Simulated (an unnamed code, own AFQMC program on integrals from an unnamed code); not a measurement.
# SiGeS (triplet): AFQMC on the coupled-cluster ladder at angle Ge1–Si2–S3 = 123.4°, cc-pVDZ, part 2 of 2

unnamed code, Gaussian basis, and an in-house AFQMC program on its integrals; all values are calculated; cc-pVDZ, frozen cores. The steps go on from the part before.

### Step 12. CCSDT(Q) on UHF

Input file in.yaml:

```yaml
crystal:
  periodic: [false, false, false]
  atoms:
    - {symbol: Ge, position_ang: [0.275178, 0.000000, 1.333859]}
    - {symbol: Si, position_ang: [-0.821341, 0.000000, -0.702597]}
    - {symbol: S, position_ang: [0.096020, 0.000000, -2.406321]}
basis:
  gaussian: {orbitals: cc-pVDZ}
magnetization: {spin_polarized: true, initial_magnetization: 2}
correlation: {method: ccsdt_q, electrons: outside_noble_gas}
```

The run is started by

```sh
$ dft run in.yaml --threads 1 --pin off --events-out ev --progress --plain --max-ram 1382MiB
```

Output, cut to the lines that bear on the results:

```text
Functional definition: HF
  name "HF"
  cite "Fock, Z. Phys. 61, 126 (1930) doi:10.1007/BF01340294"
  parent pbe
[...]
1237 factors; integrals over basis functions are off by at most 1.3e-7 eV
[...]
mean field -75151.70993132 eV, -2761.7744003175 hartree, gradient 4.9e-6 eV, S^2 2.179465; 17 other end points of the search recorded, 0 dependent functions left out
determinant -75151.70993132 eV, -2761.7744003175 hartree, with singles and doubles -75159.64986216 eV, -2762.0661873939 hartree
determinant -75150.88208051 eV, -2761.7439773614 hartree, with singles and doubles -75158.69752625 eV, -2762.0311896948 hartree
determinant -75150.71009990 eV, -2761.7376571906 hartree, with singles and doubles -75158.71042024 eV, -2762.0316635401 hartree
determinant -75149.39329638 eV, -2761.6892655538 hartree, with singles and doubles -75156.51493724 eV, -2761.9509810281 hartree
[...]
determinant -75149.15146288 eV, -2761.6803783365 hartree, with singles and doubles -75156.83086383 eV, -2761.9625911160 hartree
determinant -75149.14555113 eV, -2761.6801610835 hartree, with singles and doubles -75156.70253519 eV, -2761.9578751256 hartree
determinant -75148.56895076 eV, -2761.6589714109 hartree, with singles and doubles -75156.12037180 eV, -2761.9364810154 hartree
24 core orbitals not correlated: weight in the atoms' cores, before any rotation towards them, 1.000 or more for the frozen orbitals, at most 0.000 for the correlated occupied ones
reference -75151.70993132 eV, -2761.7744003175 hartree; 8, 6 occupied and 31, 33 virtual orbitals, 1237 factors
second order -6.89624111 eV of doubles, -0.00000000 eV of singles
cycle   1  -7.42442794 eV  change   -5.3e-1 eV  update   1.4e-1
[...]
cycle  28  -8.46510179 eV  change   -8.4e-7 eV  update   1.5e-6
perturbative correction -0.05379860 eV, -0.0019770621 hartree
Total energy: -75160.22883171 eV, -2762.0874641325 hartree
```

Run time: 42 s. Hardware: 1 thread of AMD EPYC 9R45 (Zen 5), shared host; peak memory 0.58 GiB.

From the report: ⟨S²⟩ of the determinant 2.179 (pure triplet: 2.00); correlation -8.5189 eV; T1 0.070; largest double amplitude 0.09.

### Step 13. Phaseless AFQMC, CISD trial on UHF

It reads the integrals that the CCSD(T) run on this determinant wrote.

The run is started by

```sh
$ afqmc ham --method phaseless --trial cisd --walkers 60 --populations 1 --least-time 40 --time-step 0.005 --steps-per-block 50 --equilibration-blocks 28 --max-blocks 300 --target-error 0.00045 --factor-cut 1e-05 --start spin_pure --seed 9911 --release-times 0.24,0.51,0.99,1.62,2.4 --release-step 0.03 --release-every 4 --taylor-order 6
```

Output:

```text
orbitals 39  electrons 8 6  factors 303 of 706
reference energy -2761.77439582 Eh
CCSD correlation -0.29263459 Eh in 18 cycles, weight of the determinant in the CISD state 0.7566
energy of the start -2762.054051 Eh
 block  time / (1/Eh)  mean weight  energy / Eh
     1     0.250  0.9995  -2762.052271
     2     0.500  0.9997  -2762.055186
     3     0.750  1.0014  -2762.058845
     4     1.000  0.9992  -2762.064603
     5     1.250  1.0025  -2762.068569
     6     1.500  1.0017  -2762.070948
     7     1.750  0.9996  -2762.075277
     8     2.000  1.0010  -2762.079841
     9     2.250  1.0022  -2762.080029
    10     2.500  1.0010  -2762.076593
    17     4.250  0.9997  -2762.087633
    25     6.250  1.0009  -2762.077074
    33     8.250  0.9987  -2762.090964
    41    10.250  0.9991  -2762.090180
    49    12.250  1.0000  -2762.096318
    57    14.250  0.9977  -2762.097153
    65    16.250  1.0016  -2762.089198
    73    18.250  1.0005  -2762.083708
    81    20.250  1.0032  -2762.085680
    89    22.250  0.9997  -2762.079279
    97    24.250  0.9989  -2762.088561
   105    26.250  0.9994  -2762.071218
   113    28.250  1.0006  -2762.082790
   121    30.250  1.0001  -2762.077346
   129    32.250  0.9982  -2762.074221
   137    34.250  1.0007  -2762.087035
   145    36.250  1.0028  -2762.083978
   153    38.250  1.0010  -2762.079990
   161    40.250  0.9990  -2762.102537
   169    42.250  0.9998  -2762.080389
   177    44.250  1.0002  -2762.079968
   185    46.250  0.9988  -2762.078861
   193    48.250  0.9997  -2762.073905
   201    50.250  1.0004  -2762.077450
   209    52.250  0.9999  -2762.082382
   217    54.250  0.9988  -2762.090876
   225    56.250  0.9994  -2762.079989
   233    58.250  1.0008  -2762.086572
   241    60.250  0.9977  -2762.098934
   249    62.250  0.9988  -2762.081478
   257    64.250  1.0001  -2762.086155
   265    66.250  1.0014  -2762.097512
   273    68.250  0.9993  -2762.084227
   281    70.250  0.9994  -2762.079729
   289    72.250  0.9977  -2762.092801
   297    74.250  0.9993  -2762.078835
   305    76.250  1.0024  -2762.097512
   313    78.250  1.0006  -2762.082214
   321    80.250  1.0023  -2762.093828
blocks merged  error / Eh  count
     1  0.000541  300
     2  0.000700  150
     4  0.000922  75
     8  0.001168  37
    16  0.001450  18
    32  0.001904  9
released: time / (1/Eh)  energy / Eh  error  mean overlap
  0.24  -2762.084967  0.001468  1.0176
  0.51  -2762.086116  0.001022  1.0024
  0.99  -2762.085439  0.001146  1.0110
  1.62  -2762.085698  0.001542  1.0193
  2.40  -2762.086345  0.001724  1.0227
energy -2762.085695 +/- 0.001450 Eh
```

Hardware: 1 thread of AMD EPYC 9R45 (Zen 5), shared host.

Energy -75160.1807 ± 0.0395 eV. The run doesn't count as converged. Caveats: constraint bias not in the error; error above the target. The error still grows with block length (0.0318 to 0.0518 eV), so the bar may be too small.

### Step 14. AFQMC on the ladder

On the ROHF determinant, counted from CCSDT(Q) (a yardstick, not exact):

```
                                              level  energy (eV)  from CCSDT(Q) (kJ/mol)  statistical error (kJ/mol)
                                                 HF  -75151.4536                  +845.0                                     
                                                MP2  -75158.8330                  +133.0                                     
                                               CCSD  -75159.6742                   +51.8                                     
                                            CCSD(T)  -75160.1190                    +8.9                                     
                                           CCSDT(Q)  -75160.2109                     0.0                                     
Phaseless AFQMC, CISD trial, step 0.005, 60 walkers  -75160.1661                    +4.3                         2.9
```

The functionals' totals stand on their own zeros and serve differences with other points: PBE -75212.310 eV; r2SCAN -75227.570 eV; PBE0 -75215.079 eV; B3LYP -75231.391 eV; wB97M-V -75225.098 eV; B2PLYP -75210.713 eV.

### Step 15. Results

What follows sums up all 2 parts.

| quantity | value |
| --- | --- |
| CCSD(T) on ROHF from CCSDT(Q) | +8.9 kJ/mol |
| Phaseless AFQMC, CISD trial on ROHF from CCSDT(Q) | +4.3 ± 2.9 kJ/mol |

In words: On ROHF the phaseless walk with the CISD trial lies +4.3 kJ/mol from CCSDT(Q), within three error bars. Error bars are statistical and leave out the constraint, the time step and what remains of the start.
